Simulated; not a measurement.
# A point defect in Na2S: N interstitial

A defect calculation: N interstitial in Na2S, supercell of 48 sites, in the charges 0, -1, -2.

Method: DFT PBE, scalar-relativistic, plane waves, PAW.

5 further runs of the same task are left out: 2 that didn't finish, 3 set aside as unsound or not needed.

**1. The starting structure**

It takes space group Fm-3m (No. 225, cubic). The conventional cell has a = 6.567 Å, b = 6.567 Å, c = 6.567 Å, α = 90.00°, β = 90.00°, γ = 90.00°. Na (site symmetry -43m) is surrounded by 4 S at 2.84 Å. S (site symmetry m-3m) is surrounded by 8 Na at 2.84 Å.

As a file:

```cif
data_structure
_symmetry_space_group_name_H-M 'P 1'
_symmetry_Int_Tables_number 1
_cell_length_a 4.6437
_cell_length_b 4.6437
_cell_length_c 4.6437
_cell_angle_alpha 60.000
_cell_angle_beta 60.000
_cell_angle_gamma 60.000
_cell_volume 70.81
loop_
_atom_site_label
_atom_site_type_symbol
_atom_site_fract_x
_atom_site_fract_y
_atom_site_fract_z
_atom_site_occupancy
Na1 Na 0.25000 0.25000 0.25000 1
Na2 Na 0.75000 0.75000 0.75000 1
S1 S 0.00000 0.00000 0.00000 1
```

It goes back to an entry of the Materials Project, which need not be the stable form.

It is the result of an earlier relaxation at this level (volume 23.60 Å³/atom; gap on the mesh: 2.45 eV).

The host's static dielectric tensor, from an earlier linear-response run, has a mean of 7.04.

The perfect supercell (rows 1 1 -3; 1 1 1; 1 -3 1 in vectors of this cell) was computed beforehand with the same settings: E(σ→0) = -62050.2898 eV for 48 atoms, gap 3.13 eV on its own mesh.

**2. The defect cell**

The extra atom is put at (0.000, 0.500, 0.000) of the supercell, the middle of a void of radius 2.84 Å. The other atoms start on their ideal sites. Its neighbours are 8 Na at 2.84 Å.

**3. Relaxing the defect, charge 0**

File input.yaml:

```yaml
crystal:
  lattice:
    - [-6.5672503468, -6.5672503468, 6.5672503468]
    - [6.5672503468, 6.5672503468, 6.5672503468]
    - [-6.5672503468, 6.5672503468, -6.5672503468]
  atoms:
    - { symbol: Na, position: [0.0, 0.25, 0.0], spin: 0.077 }
    - { symbol: Na, position: [0.25, 0.25, 0.75] }
    - { symbol: Na, position: [0.0, 0.5, 0.75], spin: 0.077 }
    - { symbol: Na, position: [0.5, 0.25, 0.5] }
    - { symbol: Na, position: [0.25, 0.5, 0.5] }
    - { symbol: Na, position: [0.0, 0.75, 0.5] }
    - { symbol: Na, position: [0.75, 0.25, 0.25] }
    - { symbol: Na, position: [0.5, 0.5, 0.25] }
    - { symbol: Na, position: [0.25, 0.75, 0.25], spin: 0.077 }
    - { symbol: Na, position: [0.0, 0.0, 0.25] }
    - { symbol: Na, position: [0.75, 0.5, 0.0], spin: 0.077 }
    - { symbol: Na, position: [0.5, 0.75, 0.0] }
    - { symbol: Na, position: [0.25, 0.0, 0.0] }
    - { symbol: Na, position: [0.75, 0.75, 0.75] }
    - { symbol: Na, position: [0.5, 0.0, 0.75] }
    - { symbol: Na, position: [0.75, 0.0, 0.5] }
    - { symbol: Na, position: [0.0, 0.75, 0.0], spin: 0.077 }
    - { symbol: Na, position: [0.25, 0.75, 0.75] }
    - { symbol: Na, position: [0.0, 0.0, 0.75] }
    - { symbol: Na, position: [0.5, 0.75, 0.5] }
    - { symbol: Na, position: [0.25, 0.0, 0.5] }
    - { symbol: Na, position: [0.0, 0.25, 0.5] }
    - { symbol: Na, position: [0.75, 0.75, 0.25] }
    - { symbol: Na, position: [0.5, 0.0, 0.25] }
    - { symbol: Na, position: [0.25, 0.25, 0.25] }
    - { symbol: Na, position: [0.0, 0.5, 0.25], spin: 0.077 }
    - { symbol: Na, position: [0.75, 0.0, 0.0] }
    - { symbol: Na, position: [0.5, 0.25, 0.0] }
    - { symbol: Na, position: [0.25, 0.5, 0.0], spin: 0.077 }
    - { symbol: Na, position: [0.75, 0.25, 0.75], spin: 0.077 }
    - { symbol: Na, position: [0.5, 0.5, 0.75] }
    - { symbol: Na, position: [0.75, 0.5, 0.5] }
    - { symbol: S, position: [0.0, 0.0, 0.0] }
    - { symbol: S, position: [0.25, 0.0, 0.75] }
    - { symbol: S, position: [0.0, 0.25, 0.75] }
    - { symbol: S, position: [0.5, 0.0, 0.5] }
    - { symbol: S, position: [0.25, 0.25, 0.5] }
    - { symbol: S, position: [0.0, 0.5, 0.5] }
    - { symbol: S, position: [0.75, 0.0, 0.25] }
    - { symbol: S, position: [0.5, 0.25, 0.25] }
    - { symbol: S, position: [0.25, 0.5, 0.25] }
    - { symbol: S, position: [0.0, 0.75, 0.25], spin: 0.077 }
    - { symbol: S, position: [0.75, 0.25, 0.0], spin: 0.077 }
    - { symbol: S, position: [0.5, 0.5, 0.0] }
    - { symbol: S, position: [0.25, 0.75, 0.0], spin: 0.077 }
    - { symbol: S, position: [0.75, 0.5, 0.75], spin: 0.077 }
    - { symbol: S, position: [0.5, 0.75, 0.75] }
    - { symbol: S, position: [0.75, 0.75, 0.5] }
    - { symbol: "N", position: [0.0, 0.5, 0.0], spin: 0.077 }
  host:
    lattice:
      - [0.0, 3.2836251734, 3.2836251734]
      - [3.2836251734, 0.0, 3.2836251734]
      - [3.2836251734, 3.2836251734, 0.0]
    atoms:
      - { symbol: Na, position: [0.25, 0.25, 0.25] }
      - { symbol: Na, position: [0.75, 0.75, 0.75] }
      - { symbol: S, position: [0.0, 0.0, 0.0] }
basis:
  ecutwfc: 420
  xc_grid: 2
kpoints:
  mp_grid: { grid: [2, 2, 2], shift: [0.5, 0.5, 0.5] }
hamiltonian:
  xc: pbe
scf:
  occupations: { method: gaussian, width: 0.01 }
output:
  forces: true
  stress: false
  eigenvalues: true
  populations: true
  charged_corrections:
    defect_position: [0.0, 0.5, 0.0]
    epsilon: [[7.0438, 0.0, 0.0], [0.0, 7.0438, 0.0], [0.0, 0.0, 7.0438]]
  write_density: true
  write_potential: true
  elf: true
  volumetric_format: npy
magnetization:
  spin_polarized: true
relax:
  adjacent_minimum: "off"
  f_tol: 0.025
  max_steps: 45
```

On the command line:

```bash
dft run input.yaml --threads 4 --pin off --max-ram 6144MiB --backend cpu --events-out ev --progress --plain --runs-dir out
```

The program printed (excerpt; [...] marks lines left out):

```text
Warning: RAYON_NUM_THREADS=4 ignored (pool sized by the plan → 4); use --threads N
[...]
Pseudopotentials: kind: paw
Pseudopotential: Na, paw, valence charge 9, recommended cutoff 420 eV (normal), Na.paw
Pseudopotential: S, paw, valence charge 6, recommended cutoff 420 eV (normal), S.paw
Pseudopotential: N, paw, valence charge 5, recommended cutoff 420 eV (normal), N.paw
Functional definition: PBE
[...]
Crystal: 49 atoms, lattice volume = 1132.950 Å³
Basis set: ecut = 420 eV, 21913 PW (Γ), exchange–correlation on 160×160×160 points (8 copies of the dense FFT grid, shifted against one another)
Bands: 245, of which v1, the nominal top of the filled ones, is band 195 counted from 1 (194 counted from 0)
[...]
spin-set hold released at iteration 7 (site moments contracting): the magnetisation degrees of freedom join the quasi-Newton model from the next iteration; the mixer history was flushed
[...]
spin=Collinear: Resta preconditioning applied to the charge; magnetization (m = ρ↑ − ρ↓) channel mixes plain (no charge-response kernel on spin).
[...]
relax step   1: F+E_penalty+E_count = -62429.60637648 eV  Δ(F+E_penalty+E_count) = +0.000e0 eV  max|allowed force component| = 2.148e-1 eV/Å  Δτ_max = 0.0000 Å  (14 SCF iters, dr2 threshold 1.56e-5 eV, accepted)
[...]
relax step   2: F+E_penalty+E_count = -62429.66829996 eV  Δ(F+E_penalty+E_count) = -6.192e-2 eV  max|allowed force component| = 8.137e-2 eV/Å  Δτ_max = 0.0673 Å  (7 SCF iters, dr2 threshold 2.88e-6 eV, accepted)
```

**4. The log goes on: N interstitial, charge +0, atoms relaxed at the host's cell**

Output, continued (excerpt; [...] marks lines left out):

```text
SCF iter   1: F=—  HF=-62429.672542 eV  |F-HF|=—  |Δ(HF+E_count)|=         —  Δρ=3.14e-4 (↑1.69e-4 ↓3.14e-4)  dr2=2.69e-3  dr2_m=2.02e-4  M=3.000 μB ∫|m|=3.140 μB  β_m=0.30  ethr=2.19e-5  ⟨swp⟩=5.7  Hψ=3239  notcnv=0  defer=268
[...]
spin=Collinear: Resta preconditioning applied to the charge; magnetization (m = ρ↑ − ρ↓) channel mixes plain (no charge-response kernel on spin).
[...]
  atom   2  Na    -0.00285539     0.00078171     0.00285534
  atom   3  Na    -0.00405805     0.00406571    -0.00406221
  atom   4  Na    -0.00078756    -0.00285112    -0.00285092
  atom   5  Na     0.00078460     0.00285573    -0.00285535
  atom   6  Na    -0.00285112    -0.00078756    -0.00285092
  atom   7  Na    -0.00285283     0.00285302     0.00078555
  atom   8  Na     0.00078171    -0.00285539     0.00285534
[...]
--- Band table (eV; the first three rows and the last of 6) ---
[...]
```

**5. More of the same log: N interstitial, charge +0, atoms relaxed at the host's cell**

The log, continued (excerpt; [...] marks lines left out):

```text
[...]
--- Relaxed structure (3 steps of the walk, 3 accepted, 0 SCFs on fresh bases) ---
  F+E_penalty+E_count = -62429.67292795 eV   max|allowed force component| = 1.194e-2 eV/Å
  atoms:
    - { symbol: Na, position: [1.510946670002511e-7, 0.25465122931784806, 0.0] }
    - { symbol: Na, position: [0.25110270904666365, 0.2501793846745815, 0.7501794910946917] }
[...]
    - { symbol: S, position: [0.5000001060682057, 0.49999989162139463, 1.954793223585315e-20] }
    - { symbol: S, position: [0.25385676724915435, 0.7538566171819949, 0.0] }
    - { symbol: S, position: [0.7461433151351762, 0.4999999235845818, 0.7461432387197579] }
    - { symbol: S, position: [0.5000000845833394, 0.7499999109483335, 0.7499999955316728] }
    - { symbol: S, position: [0.7500000849759698, 0.74999991502403, 0.49999999999999994] }
    - { symbol: N, position: [-2.8750678851829914e-6, 0.5000028750678851, 0.0] }
```

**6. More of the same log: N interstitial, charge +0, atoms relaxed at the host's cell**

Output, continued (excerpt; [...] marks lines left out):

```text
--- Löwdin populations: 49 sites ---
  site symbol       q [e]    m [muB]
     0     Na      8.3589    -0.0068
     1     Na      8.3681     0.0007
     2     Na      8.3589    -0.0068
     3     Na      8.3681     0.0007
     4     Na      8.3681     0.0007
     5     Na      8.3681     0.0007
     6     Na      8.3681     0.0007
     7     Na      8.3681     0.0007
     8     Na      8.3589    -0.0068
     9     Na      8.3681     0.0007
[...]
    36      S      7.1722     0.0073
    37      S      7.1703    -0.0005
    38      S      7.1722     0.0073
    39      S      7.1722     0.0073
    40      S      7.1228     0.1085
    41      S      7.1228     0.1086
    42      S      7.1228     0.1086
    43      S      7.1703    -0.0005
    44      S      7.1228     0.1086
    45      S      7.1228     0.1086
    46      S      7.1722     0.0073
    47      S      7.1722     0.0073
    48      N      5.4556     2.3457
  spilling = 0.003564 (of n_electrons = 389.000000)
```

It took 4.7 min on 4 threads of Arm Neoverse V2, shared host; peak memory 4.9 GiB.

The steps of the relaxation:

```csv
step,energy from step 1 (eV/cell),largest force component (eV/Å)
1,0.0000,0.2148
2,-0.0619,0.0814
3,-0.0666,0.0119
```

Step 1 is the start.

The largest move, 0.05 Å, is shared by several atoms, Na1 among them.

Total moment 3.00 μB. The largest moments inside atomic spheres (μB): N49 (2.12).

The maps below use the cell's axes, with the origin moved to put the defect at the centre.

Density in a lattice plane of the grid's cell (edges 11.37 and 11.37 Å, at 0.500 of the third edge), which holds Na and S and N.

Ten even steps from '0' (0.00 e/Å³) to '9' (17.23 e/Å³):
```
000001300000000001300000
000000000000000000000000
000000000000000000000000
010000000000000000000000
960000000000850000000001
400000000001400000000001
000000000000000000000000
000000000000000000000000
000000010000000000000000
000000860000110001940000
000000310000100001300000
000000000000000000000000
000000000000000000000000
000000000000010000000000
950000000001950000000001
300000000001200000000001
000000000000000000000000
000000000000000000000000
000000000000000000000000
000001960000000001950000
```
Columns run along the first of these edges and rows up along the second, over one cell in 24 and 20 even steps from the bottom left corner. Atoms in the plane (fractional): Na at (0.51, 0.25), Na at (0.76, 0.99), Na at (0.01, 0.74), Na at (0.26, 0.49), Na at (0.51, 0.74), Na at (0.75, 0.49), Na at (0.01, 0.24), Na at (0.26, 0.99), S at (0.51, 0.99), S at (0.76, 0.75), S at (0.01, 0.49), S at (0.25, 0.24), N at (0.51, 0.49).

ELF in the same plane.

Ten even steps from '0' (0.01) to '9' (0.87):
```
000016650698699406650000
000000101799996100014420
000000002566310025899850
562000000100351089989930
353000000006453299029805
650000000016660599799406
003420000000000389996100
899840000000353124100025
999930562017998300551089
049805454069479206362398
599506650179896016650798
996100001137740000002799
200025898410000000002576
562079999810662000000100
352398049706353000000006
650798599406640000000016
102799996100014420000000
002576300026899840000000
000100461079999920562000
000006352298039806353000
```
Columns run along the first of these edges and rows up along the second, over one cell in 24 and 20 even steps from the bottom left corner. Atoms in the plane (fractional): Na at (0.51, 0.25), Na at (0.76, 0.99), Na at (0.01, 0.74), Na at (0.26, 0.49), Na at (0.51, 0.74), Na at (0.75, 0.49), Na at (0.01, 0.24), Na at (0.26, 0.99), S at (0.51, 0.99), S at (0.76, 0.75), S at (0.01, 0.49), S at (0.25, 0.24), N at (0.51, 0.49).

Both are smooth fields of the valence electrons: close to the nuclei they are not physical.

Spin density (up less down) in a lattice plane of the grid's cell (edges 11.37 and 11.37 Å, at 0.500 of the third edge), which holds Na and S and N.

Ten even steps from ' ' (0.00 e/Å³) to '@' (1.57 e/Å³):
```
                                                
                                                
                                                
                                                
                                                
                                                
                                                
                                                
                        ::--..                  
                      --@@%%..                  
                      --##::                    
                                                
                                                
                                                
                                                
                                                
                                                
                                                
                                                
                                                
```
Columns run along the first of these edges and rows up along the second, over one cell in 24 and 20 even steps from the bottom left corner. Atoms in the plane (fractional): Na at (0.51, 0.25), Na at (0.76, 0.99), Na at (0.01, 0.74), Na at (0.26, 0.49), Na at (0.51, 0.74), Na at (0.75, 0.49), Na at (0.01, 0.24), Na at (0.26, 0.99), S at (0.51, 0.99), S at (0.76, 0.75), S at (0.01, 0.49), S at (0.25, 0.24), N at (0.51, 0.49).

The highest ELF values outside the cores: 0.88 in the shell around S, 0.9 Å from S; 0.86 in the shell around N, 0.7 Å from N.

[end of part 1 of 3]
